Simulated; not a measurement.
# C2H9FInN: single points with varied inputs

How do the results and run time of C2H9FInN respond when the settings are drawn wide?

Program: an electronic-structure code, Gaussian basis. Level of theory: the settings change from run to run. These are calculated values, not measurements.

## Step 1: The geometry

The geometry comes from an earlier relaxation with PBE0-D4 in a triple-zeta def2 set; it is a stationary point, not always the lowest conformer. In takes a core potential in def2 sets; no spin-orbit term is included.

SMILES `[CH3][In-]([CH3])([NH3+])[F]`, 14 atoms, charge 0, spin multiplicity 1.

Atoms are counted from 1 here; the program's logs count them from 0.

Bond lengths: C1–In2 2.145 Å, C1–H6 1.091 Å, C1–H7 1.091 Å, C1–H8 1.092 Å, In2–C3 2.145 Å, In2–N4 2.374 Å, In2–F5 2.024 Å, C3–H9 1.091 Å, C3–H10 1.091 Å, C3–H11 1.092 Å, N4–H12 1.012 Å, N4–H13 1.012 Å, N4–H14 1.020 Å. Angles: In2–C1–H6 110.8°, In2–C1–H7 109.1°, In2–C1–H8 111.2°, H6–C1–H7 108.4°, H6–C1–H8 108.1°, H7–C1–H8 109.2°, C1–In2–C3 137.9°, C1–In2–N4 102.8°, C1–In2–F5 108.9°, C3–In2–N4 102.8°, C3–In2–F5 109.0°, N4–In2–F5 77.3°, In2–C3–H9 110.8°, In2–C3–H10 109.1°, In2–C3–H11 111.2°, H9–C3–H10 108.5°, H9–C3–H11 108.1°, H10–C3–H11 109.2° and more.

As a file:

```xyz
14
C2H9FInN
C    -1.9857    1.0477    0.1112
In    0.0904    0.5087    0.0764
C     1.6770    0.1926    1.4852
N     0.0873   -1.5109   -1.1718
F     0.8874    1.0791   -1.6942
H    -2.1277    2.0095    0.6060
H    -2.3499    1.1298   -0.9138
H    -2.5783    0.3011    0.6433
H     1.8331    1.0810    2.0987
H     2.5992   -0.0182    0.9419
H     1.4533   -0.6441    2.1497
H    -0.8014   -1.9101   -1.4470
H     0.7032   -2.2607   -0.8830
H     0.4990   -1.0347   -1.9739
```

## Step 2: RPA/def2-TZVPP

Options: charge +1, multiplicity 2, restricted open-shell orbitals, atoms shaken by 0.15 Å, density fitting with def2-universal-jkfit, a grid of angular degree 47.

in.yaml reads:

```yaml
crystal:
  periodic: [false, false, false]
  atoms:
    - {symbol: C, position_ang: [-1.975154, 1.021989, 0.190375]}
    - {symbol: In, position_ang: [0.016496, 0.487044, -0.004023]}
    - {symbol: C, position_ang: [1.875619, 0.412719, 1.568083]}
    - {symbol: N, position_ang: [-0.025122, -1.642638, -1.149035]}
    - {symbol: F, position_ang: [0.935215, 0.979205, -1.470495]}
    - {symbol: H, position_ang: [-2.169350, 1.869232, 0.528192]}
    - {symbol: H, position_ang: [-2.561562, 1.273708, -1.055826]}
    - {symbol: H, position_ang: [-2.458704, 0.212759, 0.833600]}
    - {symbol: H, position_ang: [2.043480, 1.361598, 2.309336]}
    - {symbol: H, position_ang: [2.911059, -0.094109, 1.017716]}
    - {symbol: H, position_ang: [1.712125, -0.472868, 2.516415]}
    - {symbol: H, position_ang: [-0.704732, -1.990790, -1.627117]}
    - {symbol: H, position_ang: [0.589519, -2.305684, -0.853420]}
    - {symbol: H, position_ang: [0.827771, -1.016307, -2.118604]}
basis:
  gaussian: {orbitals: def2-TZVPP, fitting: {mean_field: def2-universal-jkfit}, final_grid: {core_spheres: 20, valence_spheres: 16, degree: 47}}
total_charge: 1
magnetization: {spin_polarized: false, initial_magnetization: 1}
hamiltonian: {xc: {name: HF}}
correlation: {method: rpa}
```

The run is started by

```
$ dft run in.yaml --threads 4 --pin off --events-out ev --progress --plain --max-ram 11315MiB
```

Standard output:

```text
Functional definition: HF
  name "HF"
  cite "Fock, Z. Phys. 61, 126 (1930) doi:10.1007/BF01340294"
  parent pbe
  exchange = exact_x
  correlation = 0
684 factors; integrals over basis functions are off by at most 1.6e0 eV
mean field evaluation 1: about -11520.6461 eV, gradient 6.7e1 eV
mean field evaluation 2: about -11525.9360 eV, gradient 4.5e1 eV
mean field evaluation 4: about -11529.4581 eV, gradient 2.5e0 eV
mean field evaluation 8: about -11529.5120 eV, gradient 1.0e-3 eV
mean field evaluation 16: about -11527.7963 eV, gradient 3.7e0 eV
mean field -11529.51203585 eV, -423.7017523334 hartree, gradient 2.2e-6 eV, S^2 0.750000; 2 other end points of the search recorded, 0 dependent functions left out
mean field evaluation 32: about -11527.4484 eV, gradient 9.9e0 eV
8 core orbitals not correlated: weight in the atoms' cores, before any rotation towards them, 1.000 or more for the frozen orbitals, at most 0.000 for the correlated occupied ones
reference -11529.51203585 eV, -423.7017523334 hartree; 21, 20 occupied and 271, 272 virtual orbitals, 684 factors
Total energy: -11564.74848787 eV, -424.9966680612 hartree
```

Run time: 15 s. Hardware: 4 threads of Arm Neoverse V2, shared host; peak memory 0.63 GiB.

## Step 3: revPBE/def2-mTZVPP

Options: D3(BJ) with three-body dispersion.

in.yaml reads:

```yaml
crystal:
  periodic: [false, false, false]
  atoms:
    - {symbol: C, position_ang: [-1.985674, 1.047682, 0.111237]}
    - {symbol: In, position_ang: [0.090393, 0.508736, 0.076402]}
    - {symbol: C, position_ang: [1.676998, 0.192632, 1.485155]}
    - {symbol: N, position_ang: [0.087339, -1.510948, -1.171795]}
    - {symbol: F, position_ang: [0.887439, 1.079084, -1.694222]}
    - {symbol: H, position_ang: [-2.127742, 2.009482, 0.606040]}
    - {symbol: H, position_ang: [-2.349901, 1.129786, -0.913793]}
    - {symbol: H, position_ang: [-2.578276, 0.301078, 0.643321]}
    - {symbol: H, position_ang: [1.833098, 1.081037, 2.098680]}
    - {symbol: H, position_ang: [2.599213, -0.018177, 0.941884]}
    - {symbol: H, position_ang: [1.453343, -0.644108, 2.149656]}
    - {symbol: H, position_ang: [-0.801393, -1.910128, -1.446990]}
    - {symbol: H, position_ang: [0.703220, -2.260748, -0.882971]}
    - {symbol: H, position_ang: [0.499047, -1.034708, -1.973903]}
basis:
  gaussian: {orbitals: def2-mTZVPP}
hamiltonian: {xc: {name: revPBE}, dispersion: d3bjatm}
output: {forces: true}
```

Same command.

Standard output (excerpt; [...] marks lines left out):

```text
Functional definition: revPBE
  name "revPBE"
  cite "Zhang & Yang, Phys. Rev. Lett. 80, 890 (1998) doi:10.1103/PhysRevLett.80.890"
  cite "Perdew, Burke & Ernzerhof, Phys. Rev. Lett. 77, 3865 (1996) doi:10.1103/PhysRevLett.77.3865"
[...]
1560 factors; their error is unknown
[...]
mean field -11605.04397526 eV, -426.4774999094 hartree, gradient 2.0e-5 eV, S^2 0.000000; 0 other end points of the search recorded, 0 dependent functions left out
[...]
reference -11605.04407261 eV, -426.4775034871 hartree; 29, 29 occupied and 138, 138 virtual orbitals, 1560 factors
Total energy: -11605.64388880 eV, -426.4995463256 hartree
Atom 0 at    -1.985674     1.047682     0.111237 Å, force    -0.162840     0.021515     0.019530 eV/Å
Atom 1 at     0.090393     0.508736     0.076402 Å, force    -0.196779     0.006301     0.528759 eV/Å
[...]
Atom 4 at     0.887439     1.079084    -1.694222 Å, force     0.333542     0.274279    -0.718398 eV/Å
Atom 5 at    -2.127742     2.009482     0.606040 Å, force    -0.046052     0.255344     0.127843 eV/Å
Atom 6 at    -2.349901     1.129786    -0.913793 Å, force    -0.099500     0.023595    -0.266762 eV/Å
Atom 7 at    -2.578276     0.301078     0.643321 Å, force    -0.166144    -0.189965     0.135353 eV/Å
Atom 8 at     1.833098     1.081037     2.098680 Å, force     0.049399     0.232280     0.165549 eV/Å
Atom 9 at     2.599213    -0.018177     0.941884 Å, force     0.244227    -0.054892    -0.138101 eV/Å
Atom 10 at     1.453343    -0.644108     2.149656 Å, force    -0.046376    -0.218988     0.178823 eV/Å
Atom 11 at    -0.801393    -1.910128    -1.446990 Å, force    -0.352203    -0.179454    -0.128190 eV/Å
Atom 12 at     0.703220    -2.260748    -0.882971 Å, force     0.247587    -0.319272     0.096781 eV/Å
Atom 13 at     0.499047    -1.034708    -1.973903 Å, force     0.159129     0.150898    -0.331094 eV/Å
Dipole moment:    -0.263192    -0.869637     0.161041 e Å
```

Wall time 1.9 s (4 threads of Arm Neoverse V2, shared host).

Largest force 0.838 eV/Å, dipole 4.43 D.

## Step 4: SVWN5/def2-TZVP

Set apart from the defaults: relativity set to scalar, high accuracy.

Changes to in.yaml since step 3:

```diff
@@ -18,4 +18,5 @@
 basis:
-  gaussian: {orbitals: def2-mTZVPP}
-hamiltonian: {xc: {name: revPBE}, dispersion: d3bjatm}
+  gaussian: {orbitals: def2-TZVP}
+hamiltonian: {xc: {name: SVWN5}, pseudopotentials: {relativity: scalar}}
+accuracy: high
 output: {forces: true}
```

Same command.

Standard output (excerpt; [...] marks lines left out):

```text
Functional definition: SVWN5
  name "SVWN5"
  cite "Dirac, Proc. Camb. Phil. Soc. 26, 376 (1930) doi:10.1017/S0305004100016108"
  cite "Slater, Phys. Rev. 81, 385 (1951) doi:10.1103/PhysRev.81.385"
  cite "Vosko, Wilk & Nusair, Can. J. Phys. 58, 1200 (1980) doi:10.1139/p80-159"
[...]
4406 factors; integrals over basis functions are off by at most 4.1e-8 eV
[...]
mean field -11550.37918788 eV, -424.4686060263 hartree, gradient 1.6e-8 eV, S^2 0.000000; 0 other end points of the search recorded, 0 dependent functions left out
[...]
reference -11550.37919528 eV, -424.4686062983 hartree; 29, 29 occupied and 199, 199 virtual orbitals, 4406 factors
Total energy: -11550.37919528 eV, -424.4686062983 hartree
Relativity: scalar
Atom 0 at    -1.985674     1.047682     0.111237 Å, force     0.431413    -0.122982    -0.042753 eV/Å
[...]
Atom 4 at     0.887439     1.079084    -1.694222 Å, force    -0.083096    -0.151661     0.127728 eV/Å
Atom 5 at    -2.127742     2.009482     0.606040 Å, force     0.014844     0.240163     0.129002 eV/Å
Atom 6 at    -2.349901     1.129786    -0.913793 Å, force    -0.051182     0.016556    -0.273717 eV/Å
Atom 7 at    -2.578276     0.301078     0.643321 Å, force    -0.098730    -0.207763     0.141486 eV/Å
Atom 8 at     1.833098     1.081037     2.098680 Å, force     0.001655     0.242440     0.125965 eV/Å
Atom 9 at     2.599213    -0.018177     0.941884 Å, force     0.213316    -0.043421    -0.174783 eV/Å
Atom 10 at     1.453343    -0.644108     2.149656 Å, force    -0.102542    -0.208001     0.138620 eV/Å
Atom 11 at    -0.801393    -1.910128    -1.446990 Å, force    -0.455555    -0.143886    -0.088230 eV/Å
Atom 12 at     0.703220    -2.260748    -0.882971 Å, force     0.306064    -0.321413     0.197394 eV/Å
Atom 13 at     0.499047    -1.034708    -1.973903 Å, force     0.233847     0.409821    -0.369285 eV/Å
Dipole moment:    -0.269437    -0.887110     0.166794 e Å
```

It took 13 s on 4 threads of Arm Neoverse V2, shared host; peak memory 1.4 GiB.

Largest force 0.599 eV/Å, dipole 4.52 D.

## Step 5: LC-wPBE/ANO-RCC-VTZP

Options: atoms shaken by 0.03 Å, the search for lower states set to off.

in.yaml reads:

```yaml
crystal:
  periodic: [false, false, false]
  atoms:
    - {symbol: C, position_ang: [-1.968934, 1.018034, 0.104562]}
    - {symbol: In, position_ang: [0.142831, 0.508130, 0.078513]}
    - {symbol: C, position_ang: [1.665174, 0.261661, 1.445693]}
    - {symbol: N, position_ang: [0.092144, -1.541752, -1.165908]}
    - {symbol: F, position_ang: [0.891725, 1.146803, -1.699633]}
    - {symbol: H, position_ang: [-2.103527, 2.013304, 0.594808]}
    - {symbol: H, position_ang: [-2.359237, 1.154035, -0.921697]}
    - {symbol: H, position_ang: [-2.565266, 0.293950, 0.670257]}
    - {symbol: H, position_ang: [1.832799, 1.078111, 2.132386]}
    - {symbol: H, position_ang: [2.604929, -0.058308, 0.961943]}
    - {symbol: H, position_ang: [1.464810, -0.623342, 2.160743]}
    - {symbol: H, position_ang: [-0.774061, -1.906896, -1.502726]}
    - {symbol: H, position_ang: [0.706333, -2.212581, -0.885085]}
    - {symbol: H, position_ang: [0.482400, -1.061928, -1.915595]}
basis:
  gaussian: {orbitals: ANO-RCC-VTZP}
hamiltonian: {xc: {name: LC-wPBE}}
scf: {lower_state_search: off}
output: {forces: true}
```

Same command.

Standard output (excerpt; [...] marks lines left out):

```text
Functional definition: LC-wPBE
  name "LC-wPBE"
  cite "Vydrov & Scuseria, J. Chem. Phys. 125, 234109 (2006) doi:10.1063/1.2409292"
  cite "Heyd & Scuseria, J. Chem. Phys. 120, 7274 (2004) doi:10.1063/1.1668634"
  cite "Ernzerhof & Perdew, J. Chem. Phys. 109, 3313 (1998) doi:10.1063/1.476928"
  cite "Perdew, Burke & Ernzerhof, Phys. Rev. Lett. 77, 3865 (1996) doi:10.1103/PhysRevLett.77.3865"
  parent pbe
[...]
2029 factors; their error is unknown
708 factors; integrals over basis functions are off by at most 3.0e-5 eV
[...]
mean field -166449.07660191 eV, -6116.8907418837 hartree, gradient 8.5e-6 eV, S^2 0.000000; 0 other end points of the search recorded, 0 dependent functions left out
[...]
reference -166449.07660192 eV, -6116.8907418842 hartree; 43, 43 occupied and 271, 271 virtual orbitals, 2029 factors
Total energy: -166449.07660192 eV, -6116.8907418842 hartree
Relativity: scalar
[...]
Atom 6 at    -2.359237     1.154035    -0.921697 Å, force     0.215202    -0.341088     0.513259 eV/Å
Atom 7 at    -2.565266     0.293950     0.670257 Å, force     0.067662     0.120812    -0.251825 eV/Å
Atom 8 at     1.832799     1.078111     2.132386 Å, force     0.185591     0.430192    -0.136719 eV/Å
Atom 9 at     2.604929    -0.058308     0.961943 Å, force    -0.313571     0.584513     0.108904 eV/Å
Atom 10 at     1.464810    -0.623342     2.160743 Å, force    -0.027846     1.253600    -1.111875 eV/Å
Atom 11 at    -0.774061    -1.906896    -1.502726 Å, force    -0.489551    -0.455869     0.192009 eV/Å
Atom 12 at     0.706333    -2.212581    -0.885085 Å, force     1.781175    -2.476166     0.959300 eV/Å
Atom 13 at     0.482400    -1.061928    -1.915595 Å, force     1.067910     1.217288    -1.767813 eV/Å
Dipole moment:    -0.214267    -0.951689     0.259663 e Å
Checks for a lower state left out: stability, starts, cluster_reference, orbital_swaps, neighbouring_geometries, increment
```

It took 18 s on 4 threads of Arm Neoverse V2, shared host; peak memory 1.4 GiB.

Largest force 3.198 eV/Å, dipole 4.85 D.

(Part 1 of 2 ends here.)
